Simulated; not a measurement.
# Ga3Se: a test of stability by relaxation, part 2 of 2

The task, for Ga3Se: relax the cell and break the symmetry and see whether a relaxation comes back.

DFT PBE, scalar-relativistic, plane waves, PAW. The steps go on from the part before.

### Step 7. Relaxing from there

Contents of input.yaml:

```yaml
crystal:
  lattice:
    - [-4.4084262965, 0.0, 0.0]
    - [0.0, 4.4084262965, 4.4084262965]
    - [0.0, 4.4084262965, -4.4084262965]
  atoms:
    - { symbol: Ga, position: [0.9859255201, 0.4935986084, 0.0140148377] }
    - { symbol: Ga, position: [0.9089297569, -0.0067379087, 0.435148537] }
    - { symbol: Ga, position: [0.5394998483, 0.7556976609, 0.3301102789] }
    - { symbol: Ga, position: [0.6280065971, 0.2554982796, 0.7188301243] }
    - { symbol: Ga, position: [0.4392217448, 0.2678551426, 0.2009332621] }
    - { symbol: Ga, position: [0.4872892462, 0.7371418521, 0.7498228941] }
    - { symbol: Se, position: [1.0525439654, 0.4886357559, 0.5335390707] }
    - { symbol: Se, position: [0.9585833212, 0.0083106092, 0.0176009952] }
basis:
  ecutwfc: 420
kpoints:
  mp_grid: { grid: [8, 6, 6] }
hamiltonian:
  xc: pbe
scf:
  occupations: { method: gaussian, width: 0.15 }
output:
  forces: true
  stress: true
  eigenvalues: true
  write_density: true
  write_potential: true
  elf: true
  volumetric_format: npy
relax:
  adjacent_minimum: "off"
  f_tol: 0.01
  max_steps: 80
```

Run with:

```sh
> dft run input.yaml --threads 2 --pin off --max-ram 5120MiB --backend cpu --events-out ev --progress --plain --runs-dir out
```

Output:

```text
Warning: output.stress: scf.convergence.dr2_threshold = 1e-7 eV (the SCF's general default) is looser than the 8e-10 eV advised for a printed stress (1e-10 eV for each atom of the cell: 8). What an SCF threshold leaves in a stress goes as its square root, and in the free energy as the threshold itself, and one threshold admits the most on a small cell: of the crystals measured, under no hybrid functional and no lock of the moments, on runs that ended without the residual-converged pass, on stresses that held no estimate of that error, the worst erred by over 100 MPa in a component at 1e-7 eV an atom and by under 5 at 1e-10. Every solve of this run answers to scf.convergence.dr2_threshold, and the tensor of one is reported: a single SCF on the reported geometry and on this run's grids (its basis.xc_grid and basis.ecutrho_ratio typed), with scf.convergence.dr2_threshold at 8e-10 eV or tighter, prints it and tightens no other solve. Else set scf.convergence.dr2_threshold to 8e-10 eV or tighter. The threshold is an SCF's pass mark: one that does not reach it within its budget of iterations ends unconverged, or closes short of it on a stop that the run arms, and scf.convergence.dr2_threshold's page says what that costs each kind of run
Warning: RAYON_NUM_THREADS=2 ignored (pool sized by the plan → 2); use --threads N
Engine: dft, x86_64-unknown-linux-gnu
Pseudopotentials: kind: paw
Pseudopotential: Ga, paw, valence charge 13, recommended cutoff 420 eV (normal), Ga.paw
Pseudopotential: Se, paw, valence charge 16, recommended cutoff 420 eV (normal), Se.paw
Functional definition: PBE
  parameter kappa = 0.804
  parameter beta = 0.06672455060314922
  exchange = pbe_x(kappa = kappa, mu = beta*pi^2/3)
  correlation = pbe_c(beta = beta)
Crystal: 8 atoms, lattice volume = 171.349 Å³
Basis set: ecut = 420 eV, 3395 PW (Γ), exchange–correlation on 60×90×90 points (8 copies of the dense FFT grid, shifted against one another)
Bands: 66, of which v1, the nominal top of the filled ones, is band 55 counted from 1 (54 counted from 0)
Symmetry: 1 space group operations
Space group: P1 (ITA 1), of the structure as read, at distance tolerance 5.6e-5 Å
k-points: 148 of 288 (time reversal used)
Non-local potential: Ga, projectors of the file, l = 0: 2, l = 1: 2, l = 2: 3, l = 3: 1
Non-local potential: Se, projectors of the file, l = 0: 2, l = 1: 2, l = 2: 3, l = 3: 1
PAW form: soft (Blöchl's): semilocal exchange-correlation on the pseudo side does not see the compensation charge
PAW one-centre angular grid: Ga, 590 points (default); XC on 64 Gauss nodes
PAW one-centre angular grid: Se, 590 points (default); XC on 64 Gauss nodes
Initial density: superposition of atomic densities (neutral atoms: chi_scale 0, normalization atom), corrected by the library's trained network
Initial wavefunctions: pseudopotential atomic-orbital guess
Functional: x = pbe(κ = 0.804, μ = 0.2195149727645171), c = pbe(β = 0.06672455060314922)
SCF iter   1: F=—  HF=-33635.651396 eV  |F-HF|=—  |Δ(HF+E_count)|=         —  Δρ=1.72e-3  dr2=7.48e-3  ethr=1.77e-3  ⟨swp⟩=6.2  Hψ=38871  notcnv=0  defer=1
preconditioner: auto → Kerker (q_TF=auto, 2.534 Å⁻¹)  [metal: Δε(μ)=0.004 eV  Ē_g=14.510 eV  σ=0.150 eV  W_gap=0.01  n_scr=46 (ndim 8)  ℏωp=26.9 eV  f_vac=0.000  D(μ)=3.77/eV (n_scr^D=18)]
SCF iter   2: F=—  HF=-33635.650962 eV  |F-HF|=—  |Δ(HF+E_count)|=   4.33e-4  Δρ=1.11e-3  dr2=3.36e-3  ethr=6.80e-6  ⟨swp⟩=1.0  Hψ=11248  notcnv=0  defer=1
SCF iter   3: F=—  HF=-33635.650894 eV  |F-HF|=—  |Δ(HF+E_count)|=   6.83e-5  Δρ=3.25e-4  dr2=2.81e-4  ethr=3.05e-6  ⟨swp⟩=2.0  Hψ=17526  notcnv=0  defer=1
SCF iter   4: F=—  HF=-33635.650728 eV  |F-HF|=—  |Δ(HF+E_count)|=   1.65e-4  Δρ=1.67e-4  dr2=7.93e-5  ethr=2.56e-7  ⟨swp⟩=2.0  Hψ=17518  notcnv=0  defer=1
SCF iter   5: F=—  HF=-33635.650732 eV  |F-HF|=—  |Δ(HF+E_count)|=   3.55e-6  Δρ=6.50e-5  dr2=1.14e-5  ethr=7.21e-8  ⟨swp⟩=2.0  Hψ=17524  notcnv=0  defer=1
SCF iter   6: F=—  HF=-33635.650724 eV  |F-HF|=—  |Δ(HF+E_count)|=   7.79e-6  Δρ=3.64e-5  dr2=3.15e-6  ethr=2.27e-9  ⟨swp⟩=13.7  Hψ=94220  notcnv=0
SCF iter   7: F=-33635.650724 eV  HF=-33635.650724 eV  |F-HF|=7.25e-8  |Δ(HF+E_count)|=   2.39e-7  Δρ=1.44e-5  dr2=5.70e-7  ethr=2.27e-9  ⟨swp⟩=9.3  Hψ=82552  notcnv=0
SCF 1 converged in 7 iterations: F = -33635.650724 eV  dr2 = 5.70e-7
relax step   1: F+E_penalty+E_count = -33635.65072386 eV  Δ(F+E_penalty+E_count) = +0.000e0 eV  max|allowed force component| = 1.959e0 eV/Å  Δτ_max = 0.0000 Å  (7 SCF iters, dr2 threshold 2.50e-6 eV, accepted)
[... from here on, the SCF cycles and remarks between the steps are left out ...]
relax step   2: F+E_penalty+E_count = -33636.25779804 eV  Δ(F+E_penalty+E_count) = -6.071e-1 eV  max|allowed force component| = 9.071e-1 eV/Å  Δτ_max = 0.1961 Å  (6 SCF iters, dr2 threshold 1.00e-4 eV, accepted)
relax step   3: F+E_penalty+E_count = -33636.56331470 eV  Δ(F+E_penalty+E_count) = -3.055e-1 eV  max|allowed force component| = 3.092e-1 eV/Å  Δτ_max = 0.1950 Å  (6 SCF iters, dr2 threshold 5.14e-5 eV, accepted)
relax step   4: F+E_penalty+E_count = -33636.65552456 eV  Δ(F+E_penalty+E_count) = -9.221e-2 eV  max|allowed force component| = 1.445e-1 eV/Å  Δτ_max = 0.2000 Å  (7 SCF iters, dr2 threshold 1.11e-5 eV, accepted)
relax step   5: F+E_penalty+E_count = -33636.68826491 eV  Δ(F+E_penalty+E_count) = -3.274e-2 eV  max|allowed force component| = 3.274e-2 eV/Å  Δτ_max = 0.1656 Å  (7 SCF iters, dr2 threshold 2.43e-6 eV, accepted)
relax step   6: F+E_penalty+E_count = -33636.69234418 eV  Δ(F+E_penalty+E_count) = -4.079e-3 eV  max|allowed force component| = 1.217e-2 eV/Å  Δτ_max = 0.0765 Å  (8 SCF iters, accepted)
relax step   7: F+E_penalty+E_count = -33636.69404612 eV  Δ(F+E_penalty+E_count) = -1.702e-3 eV  max|allowed force component| = 1.387e-2 eV/Å  Δτ_max = 0.0922 Å  (8 SCF iters, accepted)
relax step   8: F+E_penalty+E_count = -33636.69470558 eV  Δ(F+E_penalty+E_count) = -6.595e-4 eV  max|allowed force component| = 1.098e-2 eV/Å  Δτ_max = 0.0299 Å  (7 SCF iters, accepted)
relax step   9: F+E_penalty+E_count = -33636.69507619 eV  Δ(F+E_penalty+E_count) = -3.706e-4 eV  max|allowed force component| = 1.541e-2 eV/Å  Δτ_max = 0.0616 Å  (8 SCF iters, accepted)
relax step  10: F+E_penalty+E_count = -33636.69622390 eV  Δ(F+E_penalty+E_count) = -1.148e-3 eV  max|allowed force component| = 4.585e-3 eV/Å  Δτ_max = 0.0440 Å  (7 SCF iters, dr2 threshold 1.49e-7 eV, accepted)
relax step  11: F+E_penalty+E_count = -33636.69622391 eV  Δ(F+E_penalty+E_count) = -9.168e-9 eV  max|allowed force component| = 4.580e-3 eV/Å  Δτ_max = 0.0000 Å  (2 SCF iters, accepted)
relax step  12: F+E_penalty+E_count = -33636.69642087 eV  Δ(F+E_penalty+E_count) = -1.970e-4 eV  max|allowed force component| = 9.200e-3 eV/Å  Δτ_max = 0.0642 Å  (8 SCF iters, accepted)
relax step  13: F+E_penalty+E_count = -33636.69652958 eV  Δ(F+E_penalty+E_count) = -1.087e-4 eV  max|allowed force component| = 9.106e-3 eV/Å  Δτ_max = 0.0162 Å  (6 SCF iters, accepted)
relax step  14: F+E_penalty+E_count = -33636.69655536 eV  Δ(F+E_penalty+E_count) = -2.578e-5 eV  max|allowed force component| = 6.240e-3 eV/Å  Δτ_max = 0.0131 Å  (6 SCF iters, accepted)
SCF converged after 6 iterations
Free energy (F): -33636.696555 eV
Harris-Foulkes:  -33636.696555 eV  (|F-HF|=5.83e-8)
Internal energy: -33636.661235 eV  (E = F + TS)
E sigma→0 (E₀):  -33636.678895 eV
Entropy (-TS):   -0.035320 eV (-4.415 meV/atom)
Fermi energy:    8.939501 eV
--- Per-component energies (eV) ---
  E_band       = -1034.955500
  E_kinetic    = 918.221588
  E_local      = -15674.638206  (includes V_loc(G=0)·N_el)
  E_nonlocal   = 1337.391527
  E_hartree    = 7454.448349
  E_xc         = -624.092242
  E_vxc        = -543.226174  (∫ρ·V_xc dr)
  E_paw        = -15727.079693  (= ΣΔE_a)
  E_vpaw       = -1981.601063  (= ΣTr[D̂ρ^β])
  E_aug_tail   = -0.001881  (compensation charges beyond the density's cutoff)
  E_ewald      = -11320.910677
  E_smearing   = -0.035320  (= −TS)
  E_closure    = -0.000000  (closes the sum)
  Σ components = -33636.696555   (vs F -33636.696555, Δ=0.00e0)
--- Forces (eV/Å), atoms counted from 1 ---
  atom   1  Ga    -0.00027066     0.00205550    -0.00114938
  atom   2  Ga    -0.00017116     0.00320268    -0.00125991
  atom   3  Ga    -0.00009738    -0.00368548    -0.00147036
  atom   4  Ga    -0.00027581    -0.00421286    -0.00269258
  atom   5  Ga     0.00046707     0.00624017     0.00604848
  atom   6  Ga     0.00103570     0.00293897     0.00073646
  atom   7  Se     0.00139333    -0.00171000     0.00048953
  atom   8  Se    -0.00198938    -0.00482853    -0.00059355
  max |Σ_I F_I| component: 1.09e-4 eV/Å
--- Stress (GPa, compression-positive) ---
        0.946280      -0.003040       0.003526
       -0.003040       0.218098       0.948659
        0.003526       0.948659       0.229415
  P = ⅓ Tr σ = 0.4646 GPa (4.646 kbar)
--- Band table (eV; the first three rows and the last of 148) ---
  k-point 0: bands = ["-39.1939", "-39.1938", "-39.1933", "-39.1932", "-39.1774", "-39.1771", "-39.1771", "-39.1770", "-39.1721", "-39.1719", "-6.1713", "-6.1469", "-6.1445", "-6.1368", "-6.1196", "-6.0865", "-6.0824", "-6.0689", "-6.0683", "-6.0674", "-6.0623", "-6.0430", "-6.0381", "-6.0289", "-6.0175", "-6.0128", "-6.0124", "-5.9977", "-5.9874", "-5.9768", "-5.9683", "-5.9622", "-5.9516", "-5.9491", "-5.9411", "-5.9293", "-5.9202", "-5.8874", "-5.8830", "-5.8796", "-4.8742", "-4.1967", "1.3625", "1.9405", "2.0932", "2.2723", "4.7387", "4.8973", "4.8993", "6.2003", "6.2925", "6.4895", "8.0201", "8.2010", "8.3365", "10.2691", "10.4308", "10.4320", "10.4498", "10.5653", "10.6673", "10.9227", "13.2347", "13.2433", "13.5494", "13.9743"]
[... 3 lines left out ...]
--- Relaxed structure (14 steps of the walk, 14 accepted, 0 SCFs on fresh bases) ---
  F+E_penalty+E_count = -33636.69655536 eV   max|allowed force component| = 6.240e-3 eV/Å
  atoms:
    - { symbol: Ga, position: [1.0000775782131108, 0.5073377955317171, -0.0048818976248055646] }
    - { symbol: Ga, position: [1.0001320325746372, -0.007574744309857773, 0.4950067870330099] }
    - { symbol: Ga, position: [0.4999740461503107, 0.7104185539577728, 0.27926489887755174] }
    - { symbol: Ga, position: [0.4999677249431128, 0.2522775451086755, 0.6811755575012672] }
    - { symbol: Ga, position: [0.4999604436861689, 0.2473031508228622, 0.18158162742049277] }
    - { symbol: Ga, position: [0.5002244719816429, 0.7893343021314971, 0.7793660740905424] }
    - { symbol: Se, position: [1.0000093506660228, 0.5067662576286188, 0.5442299570851158] }
    - { symbol: Se, position: [0.9996543517849944, -0.00586286087128542, 0.04425699561682603] }
```

Run time: 19 min. Hardware: 2 threads of Oxide Virtual Turin-like (Zen 5), shared host; peak memory 1.5 GiB.

Relaxation path:

| step | energy from step 1 (eV/cell) | largest force component (eV/Å) |
| --- | --- | --- |
| 1 | 0.0000 | 1.9593 |
| 2 | -0.6071 | 0.9071 |
| 3 | -0.9126 | 0.3092 |
| 4 | -1.0048 | 0.1445 |
| 5 | -1.0375 | 0.0327 |
| 6 | -1.0416 | 0.0122 |
| 7 | -1.0433 | 0.0139 |
| 8 | -1.0440 | 0.0110 |
| 9 | -1.0444 | 0.0154 |
| 10 | -1.0455 | 0.0046 |
| 11 | -1.0455 | 0.0046 |
| 12 | -1.0457 | 0.0092 |
| 13 | -1.0458 | 0.0091 |
| 14 | -1.0458 | 0.0062 |

Step 1 is the start.

Density in a lattice plane of the grid's cell (edges 6.23 and 6.23 Å, at 0.000 of the third edge), which holds Ga and Se.

Values in e/Å³, 12 rows by 12 columns:
```
 1.20  0.59  0.20  0.09  0.17  0.97  6.12  1.46  0.22  0.11  0.24  0.67
 0.22  0.15  0.07  0.05  0.09  0.21  0.36  0.25  0.11  0.06  0.09  0.17
 0.09  0.07  0.05  0.04  0.09  0.21  0.29  0.24  0.11  0.05  0.05  0.08
 0.27  0.17  0.09  0.06  0.21  0.63  1.35  0.75  0.26  0.09  0.10  0.19
 3.86  0.79  0.18  0.12  0.40  3.28 25.82  5.32  0.51  0.15  0.22  1.12
50.16  3.45  0.25  0.13  0.39  3.03 22.38  4.82  0.51  0.15  0.36  6.99
 6.14  0.97  0.17  0.09  0.19  0.58  1.20  0.68  0.25  0.11  0.22  1.47
 0.36  0.21  0.09  0.05  0.07  0.15  0.22  0.17  0.09  0.06  0.11  0.25
 0.30  0.21  0.09  0.04  0.05  0.07  0.09  0.08  0.05  0.05  0.11  0.23
 1.36  0.64  0.21  0.06  0.09  0.17  0.27  0.19  0.10  0.09  0.26  0.74
25.94  3.39  0.40  0.12  0.18  0.80  3.89  1.12  0.22  0.15  0.50  5.15
22.45  3.13  0.40  0.13  0.25  3.49 50.25  6.91  0.35  0.14  0.50  4.67
```
Columns run along the first of these edges and rows up along the second, over one cell in 12 and 12 even steps from the bottom left corner. Atoms in the plane (fractional): Ga at (0.51, 1.00), Ga at (0.99, 0.50), Se at (0.51, 0.54), Se at (0.99, 0.04).

ELF in the same plane.

Ten even steps from '0' (0.04) to '9' (0.80):
```
899984122320001322258998
999862112232112221136899
876520001222222221012567
332100001233333210000123
110000001356666421000001
332100014689998853101123
333321136899999985212333
233331258986458996322332
002332258983126997322310
601332258985348996323201
002322148999889985222310
123221126899999863112221
222210002567876521012222
333210000123332100001233
665310000001111000012466
998641000123332110025889
999863112333333321258999
468985213333223332269985
138985223320001322369972
358985223310610232369984
```
Columns run along the first of these edges and rows up along the second, over one cell in 24 and 20 even steps from the bottom left corner. Atoms in the plane (fractional): Ga at (0.51, 1.00), Ga at (0.99, 0.50), Se at (0.51, 0.54), Se at (0.99, 0.04).

Both are smooth fields of the valence electrons: close to the nuclei they are not physical.

The highest ELF values outside the cores: 0.81 in the shell around Se, 0.8 Å from Se; 0.45 on the Ga–Ga line, 1.3 Å from Ga.

### Step 8. Outcome

What follows sums up all 2 parts. Changes of volume or cell count from the first structure of part 1.

```
                                                               quantity                                                                      value
                                                           relaxed cell  a = 4.408 Å, b = 4.408 Å, c = 4.408 Å, α = 90.00°, β = 90.00°, γ = 90.00°
                                                   space group (0.01 Å)                                                            Pm-3m (No. 221)
                                                                 volume                                                              21.42 Å³/atom
formation energy (elements from runs with the same settings, not shown)                                                              -0.05 eV/atom
                                                cost of the disturbance                                                             128.1 meV/atom
                              end of the relaxation, from the reference                                                              -2.7 meV/atom
                                                      final space group                                 Pmc2_1 (tolerance 0.05 Å; reference Pm-3m)
```

Relaxation lowered the volume by 1.6 %. It ends 2.7 meV/atom below the reference in Pmc2_1: the more symmetric structure was not the lowest nearby. Spin polarisation is off in the runs that give these values; a magnetic solution could lie lower.
